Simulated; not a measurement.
# SiC (Moissanite): field gradients as cell or settings change, part 2 of 2

More tests of how the quadrupolar parameters of SiC (Moissanite) respond to changes of cell, atoms or settings. The cell is an entry of the Crystallography Open Database (COD). Planned: ions relaxed at fixed cell; a check of grid with lower_state_search with symmetry; functional r2SCAN at the relaxed positions; a check of grid.

DFT, PBE, plane-wave PAW, default files, scalar-relativistic, frozen cores, as far as a step names no other. Earlier steps stand in the parts before.

### Step 4. Functional r2SCAN at the relaxed positions

input.yaml reads:

```yaml
crystal:
  lattice:
    - [3.076, 0.0, 0.0]
    - [-1.538, 2.663894142, 0.0]
    - [0.0, 0.0, 5.048]
  atoms:
    - { symbol: Si, position: [0.3333333333, 0.6666666667, 0.0044955126] }
    - { symbol: Si, position: [0.6666666667, 0.3333333333, 0.5044955126] }
    - { symbol: C, position: [0.3333333333, 0.6666666667, 0.3805044874] }
    - { symbol: C, position: [0.6666666667, 0.3333333333, 0.8805044874] }
kpoints:
  mp_grid: { grid: [16, 16, 9] }
scf:
  occupations: { method: fermi_dirac, width: 0.02 }
hamiltonian:
  xc: r2scan
  pseudopotentials: { kind: paw, frozen_core: stored }
output:
  forces: true
  stress: true
  populations: true
  efg: {}
  write_density: true
  write_potential: true
  elf: true
  volumetric_format: npy
```

The run is started by

```sh
> dft run input.yaml --threads 1 --pin off --max-ram 3072MiB --backend cpu --events-out ev --progress --plain --runs-dir out
```

What it wrote:

```text
Warning: RAYON_NUM_THREADS=1 ignored (pool sized by the plan → 1); use --threads N
Engine: dft, x86_64-unknown-linux-gnu
Pseudopotentials: kind: paw
Pseudopotential: Si, paw, valence charge 4, recommended cutoff 500 eV (meta_gga), Si.paw
Pseudopotential: C, paw, valence charge 4, recommended cutoff 500 eV (meta_gga), C.paw
Functional definition: r2SCAN
  parameter k0 = 0.174
  parameter k1 = 0.065
  parameter a1 = 4.9479
  exchange = r2scan_x(k0 = k0, k1 = k1, a1 = a1)
  correlation = r2scan_c
Crystal: 4 atoms, lattice volume = 41.364 Å³
Basis set: ecut = 500 eV, 1099 PW (Γ), exchange–correlation on 96×96×160 points (64 copies of the dense FFT grid, shifted against one another)
Bands: 12, of which v1, the nominal top of the filled ones, is band 8 counted from 1 (7 counted from 0)
Symmetry: 12 space group operations
Space group: P63mc (ITA 186), of the structure as read, at distance tolerance 3.5e-5 Å
k-points: 150 of 2304 (time reversal used)
Non-local potential: Si, projectors of the file, l = 0: 2, l = 1: 2, l = 2: 2
Non-local potential: C, projectors of the file, l = 0: 2, l = 1: 2, l = 2: 1
PAW form: soft (Blöchl's): semilocal exchange-correlation on the pseudo side does not see the compensation charge
PAW frozen core: Si, as the file was generated: the input asks for it (`frozen_core: stored`)
PAW frozen core: C, as the file was generated: the input asks for it (`frozen_core: stored`)
PAW one-centre angular grid: Si, 302 points (default); XC on 160 Gauss nodes
PAW one-centre angular grid: C, 302 points (default); XC on 239 of its mesh's 2573 points in the sphere
Initial density: superposition of atomic densities (neutral atoms: chi_scale 0, normalization atom), corrected by the library's trained network
Initial wavefunctions: pseudopotential atomic-orbital guess
Functional: x = r2scan, c = r2scan; τ floored in thin density (d = 2e-4 eV/Å³)
SCF iter   1: F=—  HF=-1782.571534 eV  |F-HF|=—  |Δ(HF+E_count)|=         —  Δρ=5.46e-3  dr2=7.38e-3  dr2_τ=3.90e-1  ethr=1.77e-3  ⟨swp⟩=6.0  Hψ=12606  notcnv=0
preconditioner: auto → none  [insulator: Δε(μ)=2.696 eV  Ē_g=12.752 eV  σ=0.020 eV  W_gap=1.00  n_scr=2 (ndim 8)  ℏωp=23.1 eV  f_vac=0.000  D(μ)=0.00/eV (n_scr^D=0)  ε∞_Penn≈4.3]
SCF iter   2: F=—  HF=-1782.660843 eV  |F-HF|=—  |Δ(HF+E_count)|=   8.93e-2  Δρ=3.85e-3  dr2=3.28e-3  dr2_τ=6.03e-5  ethr=4.61e-5  ⟨swp⟩=3.0  Hψ=5352  notcnv=0
SCF iter   3: F=—  HF=-1782.660874 eV  |F-HF|=—  |Δ(HF+E_count)|=   3.10e-5  Δρ=1.69e-3  dr2=1.11e-3  dr2_τ=1.88e-5  ethr=2.05e-5  ⟨swp⟩=2.0  Hψ=3592  notcnv=0
SCF iter   4: F=—  HF=-1782.660896 eV  |F-HF|=—  |Δ(HF+E_count)|=   2.17e-5  Δρ=3.34e-4  dr2=2.10e-5  dr2_τ=4.84e-6  ethr=6.96e-6  ⟨swp⟩=2.1  Hψ=3358  notcnv=0
SCF iter   5: F=—  HF=-1782.660896 eV  |F-HF|=—  |Δ(HF+E_count)|=   3.22e-7  Δρ=1.16e-4  dr2=3.70e-6  dr2_τ=7.81e-8  ethr=1.31e-7  ⟨swp⟩=2.5  Hψ=2980  notcnv=0
SCF iter   6: F=—  HF=-1782.660897 eV  |F-HF|=—  |Δ(HF+E_count)|=   7.52e-7  Δρ=2.26e-5  dr2=1.43e-7  dr2_τ=1.50e-9  ethr=2.31e-8  ⟨swp⟩=2.0  Hψ=3000  notcnv=0
SCF iter   7: F=-1782.660897 eV  HF=-1782.660897 eV  |F-HF|=2.76e-10  |Δ(HF+E_count)|=   3.02e-8  Δρ=3.78e-6  dr2=4.87e-9  dr2_τ=5.81e-11  ethr=6.25e-10  ⟨swp⟩=8.0  Hψ=10113  notcnv=0
SCF 1 converged in 7 iterations: F = -1782.660897 eV  dr2 = 4.87e-9
SCF converged after 7 iterations
Free energy (F): -1782.660897 eV
Harris-Foulkes:  -1782.660897 eV  (|F-HF|=2.76e-10)
Internal energy: -1782.660897 eV  (E = F + TS)
E sigma→0 (E₀):  -1782.660897 eV
Fermi energy:    10.863358 eV
--- Per-component energies (eV) ---
  E_band       = 50.909981
  E_kinetic    = 272.208097
  E_local      = -209.263341  (includes V_loc(G=0)·N_el)
  E_nonlocal   = 100.733822
  E_hartree    = 65.883887
  E_xc         = -202.774940
  E_vxc        = -237.357937  (∫ρ·V_xc dr)
  E_paw        = -1240.617799  (= ΣΔE_a)
  E_vpaw       = -18.321196  (= ΣTr[D̂ρ^β])
  E_aug_tail   = 0.000016  (compensation charges beyond the density's cutoff)
  E_vtau       = 11.142037  (kinetic-family band-sum trace: ∫τ·v_τ [+ j·A + Jᵃ·Aᵃ] dr)
  E_ewald      = -568.830639
  E_smearing   = -0.000000  (= −TS)
  E_closure    = -0.000000  (closes the sum)
  Σ components = -1782.660897   (vs F -1782.660897, Δ=0.00e0)
--- Forces (eV/Å), atoms counted from 1 ---
  atom   1  Si    -0.00000000    -0.00000000     0.01701871
  atom   2  Si     0.00000000     0.00000000     0.01701871
  atom   3  C     -0.00000000    -0.00000000    -0.01701453
  atom   4  C      0.00000000     0.00000000    -0.01701453
  max |Σ_I F_I| component: 8.35e-6 eV/Å
--- Stress (GPa, compression-positive) ---
       -0.460978      -0.000000       0.000000
        0.000000      -0.460978       0.000000
        0.000000       0.000000      -0.384195
  P = ⅓ Tr σ = -0.4354 GPa (-4.354 kbar)
--- PAW observables at the nuclei: V_zz in 10²¹ V/m², potentials from the cell's mean, atoms counted from 1 ---
  atom   1  Si V_zz =    +0.341262   η = 0.0000   by run symmetry: allowed
            electrostatic potential = -1361.612344 V   contact ρ = none
  atom   2  Si V_zz =    +0.341262   η = 0.0000   by run symmetry: allowed
            electrostatic potential = -1361.612344 V   contact ρ = none
  atom   3  C  V_zz =    +0.202590   η = 0.0000   by run symmetry: allowed
            electrostatic potential = -418.580082 V   contact ρ = none
  atom   4  C  V_zz =    +0.202590   η = 0.0000   by run symmetry: allowed
            electrostatic potential = -418.580082 V   contact ρ = none
--- Band table (eV; the first three rows and the last of 150) ---
  k-point 0: bands = ["-6.8412", "-3.2147", "0.5215", "8.1203", "8.1203", "9.4029", "9.5051", "9.5051", "14.8574", "16.2538", "16.6836", "16.6836"]
  k-point 1: bands = ["-6.7786", "-3.4753", "0.8849", "8.1561", "8.1561", "9.0430", "9.4561", "9.4561", "14.9153", "16.5313", "16.7012", "16.7012"]
  k-point 2: bands = ["-6.5916", "-4.0577", "1.7726", "8.1217", "8.2607", "8.2607", "9.3179", "9.3179", "15.0877", "16.7729", "16.7729", "17.1615"]
  k-point 149: bands = ["-2.1033", "-1.9869", "1.4993", "1.6090", "3.5521", "4.0169", "7.5270", "7.6825", "15.0543", "15.0663", "15.7153", "16.7046"]
--- Löwdin populations: 4 sites ---
  site symbol       q [e]
     0     Si      2.8793
     1     Si      2.8793
     2      C      5.0367
     3      C      5.0367
  spilling = 0.010493 (of n_electrons = 16.000000)
```

It took 44 s on 1 thread of Intel Xeon at 2.50GHz (Skylake/Cascade Lake), shared host; peak memory 0.51 GiB.

At the end: gap on the mesh 2.73 eV, largest force 0.017 eV/Å, pressure -0.4 GPa.

Beside the values of step 2 (V_zz in 10²¹ V/m²):

```
site  atoms  V_zz, PBE, rigid cores  V_zz, r2SCAN, rigid cores  η, PBE, rigid cores  η, r2SCAN, rigid cores
  Si   1, 2                    0.32                       0.34                 0.00                    0.00
   C   3, 4                    0.20                       0.20                 0.00                    0.00
```

The sizes of the gradients above 0.15 moved by 8 % at Si (0.32 to 0.34). The cutoff follows the datasets, from 420 to 500 eV. With rigid cores the core electrons don't respond to the crystal's field.

Density in a lattice plane of the grid's cell (edges 3.08 and 5.05 Å, at 0.333 of the third edge), which holds Si and C.

Ten even steps from '0' (0.06 e/Å³) to '9' (1.77 e/Å³):
```
21112346888764
21112357999964
21011247999863
10001135899742
00000123566531
00000012444321
00000012333211
00000111111111
11111111000011
22112221000012
22222221000122
22222222101122
22222211111111
11111111000011
01111000000000
00000000000000
00000000000000
00000011111110
11111112222221
21111234555433
```
Columns run along the first of these edges and rows up along the second, over one cell in 14 and 20 even steps from the bottom left corner. Atoms in the plane (fractional): Si at (0.67, 0.50), C at (0.67, 0.88).

ELF in the same plane.

Ten even steps from ' ' (0.05) to '@' (0.92):
```
%%**====##%%@@%%**====##%%@@
%%**--==**%%%%##--  ..++%%%%
##==::--++##%%##--  ..==##%%
++--....==**######****######
==..    ::++##%%@@@@@@@@%%**
::      ..--**%%@@@@@@@@%%++
..      ..::++##%%@@@@%%**==
--::::::::------========----
++++++++++++==....::::..::==
%%##########**--..==--..==##
%%%%####%%%%##==::....::**%%
%%########%%##++::....--**%%
####****####**++--..::--**##
++++**++++++==--::....::==++
==++++++==--::..        ..::
::--====--::..            ..
..::----::....            ..
--::::::::------------------
++--::::==**####********##**
%%++----**%%%%%%######%%%%%%
```
Columns run along the first of these edges and rows up along the second, over one cell in 14 and 20 even steps from the bottom left corner. Atoms in the plane (fractional): Si at (0.67, 0.50), C at (0.67, 0.88).

Both are smooth fields of the valence electrons: close to the nuclei they are not physical.

The highest ELF values outside the cores: 0.93 on the Si–C line, 1.0 Å from Si.

### Step 5. Trying other settings (kpoints.mp_grid.grid = [5, 5, 3])

input.yaml reads:

```yaml
crystal:
  lattice:
    - [3.076, 0.0, 0.0]
    - [-1.538, 2.663894142, 0.0]
    - [0.0, 0.0, 5.048]
  atoms:
    - { symbol: Si, position: [0.3333333333, 0.6666666667, 0.0] }
    - { symbol: Si, position: [0.6666666667, 0.3333333333, 0.5] }
    - { symbol: C, position: [0.3333333333, 0.6666666667, 0.385] }
    - { symbol: C, position: [0.6666666667, 0.3333333333, 0.885] }
kpoints:
  mp_grid: { grid: [5, 5, 3] }
scf:
  occupations: { method: fermi_dirac, width: 0.02 }
hamiltonian:
  xc: pbe
  pseudopotentials: { kind: paw, frozen_core: stored }
output:
  forces: true
  stress: true
  populations: true
  efg: {}
```

The run is started by

```sh
> dft run input.yaml --threads 1 --pin off --max-ram 3072MiB --backend cpu --events-out ev --progress --plain --runs-dir out
```

What it wrote:

```text
Warning: RAYON_NUM_THREADS=1 ignored (pool sized by the plan → 1); use --threads N
Engine: dft, x86_64-unknown-linux-gnu
Pseudopotentials: kind: paw
Pseudopotential: Si, paw, valence charge 4, recommended cutoff 420 eV (normal), Si.paw
Pseudopotential: C, paw, valence charge 4, recommended cutoff 420 eV (normal), C.paw
Functional definition: PBE
  parameter kappa = 0.804
  parameter beta = 0.06672455060314922
  exchange = pbe_x(kappa = kappa, mu = beta*pi^2/3)
  correlation = pbe_c(beta = beta)
Crystal: 4 atoms, lattice volume = 41.364 Å³
Basis set: ecut = 420 eV, 785 PW (Γ), exchange–correlation on 48×48×72 points (8 copies of the dense FFT grid, shifted against one another)
Bands: 12, of which v1, the nominal top of the filled ones, is band 8 counted from 1 (7 counted from 0)
Symmetry: 12 space group operations
Space group: P63mc (ITA 186), of the structure as read, at distance tolerance 3.5e-5 Å
k-points: 10 of 75 (time reversal used)
Non-local potential: Si, projectors of the file, l = 0: 2, l = 1: 2, l = 2: 2
Non-local potential: C, projectors of the file, l = 0: 2, l = 1: 2, l = 2: 1
PAW form: soft (Blöchl's): semilocal exchange-correlation on the pseudo side does not see the compensation charge
PAW one-centre angular grid: Si, 110 points (default); XC on 64 Gauss nodes
PAW one-centre angular grid: C, 110 points (default); XC on 64 Gauss nodes
Initial density: superposition of atomic densities (neutral atoms: chi_scale 0, normalization atom), corrected by the library's trained network
Initial wavefunctions: pseudopotential atomic-orbital guess
Functional: x = pbe(κ = 0.804, μ = 0.2195149727645171), c = pbe(β = 0.06672455060314922)
SCF iter   1: F=—  HF=-1774.224530 eV  |F-HF|=—  |Δ(HF+E_count)|=         —  Δρ=1.79e-3  dr2=1.13e-3  ethr=1.77e-3  ⟨swp⟩=5.7  Hψ=806  notcnv=0
preconditioner: auto → none  [insulator: Δε(μ)=2.789 eV  Ē_g=11.915 eV  σ=0.020 eV  W_gap=1.00  n_scr=2 (ndim 8)  ℏωp=23.1 eV  f_vac=0.000  D(μ)=0.00/eV (n_scr^D=0)  ε∞_Penn≈4.8]
SCF iter   2: F=—  HF=-1774.224845 eV  |F-HF|=—  |Δ(HF+E_count)|=   3.14e-4  Δρ=7.11e-4  dr2=9.77e-5  ethr=7.04e-6  ⟨swp⟩=2.2  Hψ=299  notcnv=0
SCF iter   3: F=—  HF=-1774.224888 eV  |F-HF|=—  |Δ(HF+E_count)|=   4.28e-5  Δρ=3.33e-4  dr2=1.54e-5  ethr=6.11e-7  ⟨swp⟩=2.0  Hψ=181  notcnv=0
SCF iter   4: F=—  HF=-1774.224923 eV  |F-HF|=—  |Δ(HF+E_count)|=   3.56e-5  Δρ=1.06e-4  dr2=1.75e-6  ethr=9.63e-8  ⟨swp⟩=2.4  Hψ=184  notcnv=0
iter 5 did not close the SCF: its close was put off for the readings that it lacked (scf_convergence_deferred on its scf_iter line)
SCF iter   5: F=-1774.224927 eV  HF=-1774.224927 eV  |F-HF|=7.58e-8  |Δ(HF+E_count)|=   3.44e-6  Δρ=1.75e-5  dr2=5.78e-8  ethr=1.10e-8  ⟨swp⟩=2.1  Hψ=186  notcnv=0
SCF iter   6: F=-1774.224927 eV  HF=-1774.224927 eV  |F-HF|=5.18e-10  |Δ(HF+E_count)|=   8.86e-8  Δρ=1.57e-6  dr2=4.65e-10  ethr=3.61e-10  ⟨swp⟩=2.4  Hψ=441  notcnv=0
SCF 1 converged in 6 iterations: F = -1774.224927 eV  dr2 = 4.65e-10
SCF converged after 6 iterations
Free energy (F): -1774.224927 eV
Harris-Foulkes:  -1774.224927 eV  (|F-HF|=5.18e-10)
Internal energy: -1774.224927 eV  (E = F + TS)
E sigma→0 (E₀):  -1774.224927 eV
Fermi energy:    11.180257 eV
--- Per-component energies (eV) ---
  E_band       = 57.658850
  E_kinetic    = 271.996756
  E_local      = -211.280310  (includes V_loc(G=0)·N_el)
  E_nonlocal   = 103.624107
  E_hartree    = 65.350765
  E_xc         = -211.135937
  E_vxc        = -218.912359  (∫ρ·V_xc dr)
  E_paw        = -1224.209452  (= ΣΔE_a)
  E_vpaw       = -18.471040  (= ΣTr[D̂ρ^β])
  E_aug_tail   = 0.000028  (compensation charges beyond the density's cutoff)
  E_ewald      = -568.570884
  E_smearing   = -0.000000  (= −TS)
  E_closure    = -0.000000  (closes the sum)
  Σ components = -1774.224927   (vs F -1774.224927, Δ=0.00e0)
--- Forces (eV/Å), atoms counted from 1 ---
  atom   1  Si    -0.00000000    -0.00000000     0.73891642
  atom   2  Si    -0.00000000     0.00000000     0.73891642
  atom   3  C      0.00000000    -0.00000000    -0.73892833
  atom   4  C     -0.00000000     0.00000000    -0.73892833
  max |Σ_I F_I| component: 2.38e-5 eV/Å
--- Stress (GPa, compression-positive) ---
        5.406513       0.000000       0.000000
        0.000000       5.406513       0.000000
        0.000000       0.000000       0.344351
  P = ⅓ Tr σ = 3.7191 GPa (37.191 kbar)
--- PAW observables at the nuclei: V_zz in 10²¹ V/m², potentials from the cell's mean, atoms counted from 1 ---
  atom   1  Si V_zz =    +1.656106   η = 0.0000   by run symmetry: allowed
            electrostatic potential = -1362.139121 V   contact ρ = none
  atom   2  Si V_zz =    +1.656106   η = 0.0000   by run symmetry: allowed
            electrostatic potential = -1362.139121 V   contact ρ = none
  atom   3  C  V_zz =    +0.289928   η = 0.0000   by run symmetry: allowed
            electrostatic potential = -418.716670 V   contact ρ = none
  atom   4  C  V_zz =    +0.289928   η = 0.0000   by run symmetry: allowed
            electrostatic potential = -418.716670 V   contact ρ = none
--- Band table (eV; the first three rows and the last of 10) ---
  k-point 0: bands = ["-5.9356", "-2.4315", "1.0960", "8.2377", "8.2377", "9.5195", "9.5195", "9.7958", "14.4067", "15.8033", "16.2916", "16.2916"]
  k-point 1: bands = ["-5.3990", "-3.8865", "3.4327", "7.3032", "8.5220", "8.5220", "9.1594", "9.1594", "14.9017", "16.2436", "16.5346", "16.5346"]
  k-point 2: bands = ["-5.2474", "-1.8541", "1.7193", "5.4207", "7.3469", "7.4191", "9.0977", "9.2390", "14.1699", "16.1823", "16.5913", "17.2957"]
  k-point 9: bands = ["-1.7684", "-1.1231", "1.5651", "2.2421", "4.3553", "5.5824", "6.9346", "7.8510", "13.6799", "15.3244", "15.7990", "16.1463"]
--- Löwdin populations: 4 sites ---
  site symbol       q [e]
     0     Si      2.9183
     1     Si      2.9183
     2      C      5.0019
     3      C      5.0019
  spilling = 0.009971 (of n_electrons = 16.000000)
```

Wall time 2.4 s (1 thread of Intel Xeon at 2.50GHz (Skylake/Cascade Lake), shared host); peak memory 0.29 GiB.

State: gap on the mesh 2.80 eV, largest force 0.739 eV/Å, pressure 3.7 GPa.

Beside the values of step 1 (V_zz in 10²¹ V/m²):

```
site  atoms  V_zz, PBE, rigid cores  V_zz, new settings  η, PBE, rigid cores  η, new settings
  Si   1, 2                    1.59                1.66                 0.00             0.00
   C   3, 4                    0.23                0.29                 0.00             0.00
```

The sizes of the gradients above 0.15 moved by 24 % at C (0.23 to 0.29). The free energy moved by +10.3 meV/atom. These settings are under the usual standard, and the error shows.

### Step 6. What came out

This closing draws on all 2 parts.

| quantity | value |
| --- | --- |
| state (step 1) | gap on the mesh 2.39 eV, largest force 0.753 eV/Å, pressure 3.7 GPa |
| V_zz by site, step 1 (10²¹ V/m²) | Si 1.59, C 0.23 |
| step 2 (ions relaxed at fixed cell) against step 1 | 80 % at Si (1.59 to 0.32) |
| step 3 (kpoints.mp_grid.grid = [5, 5, 3], scf.lower_state_search = off, crystal.symmetry = detect: false) against step 1 | 24 % at C (0.23 to 0.29); coarse settings |
| step 4 (functional r2SCAN) against step 2 | 8 % at Si (0.32 to 0.34) |
| step 5 (kpoints.mp_grid.grid = [5, 5, 3]) against step 1 | 24 % at C (0.23 to 0.29); coarse settings |

In words: Site Si (4 C at 1.87–1.94 Å) carries the largest gradient. Relaxing moved atoms by up to 0.02 Å and single gradients by up to 80 % (gradients over 0.15 counted), so small moves matter. Going from PBE, rigid cores to r2SCAN, rigid cores moves the gradients by up to 8 %. 

The gaps are Kohn-Sham values of a semilocal functional, not quasiparticle or optical gaps. Such gaps usually fall short of the measured ones.
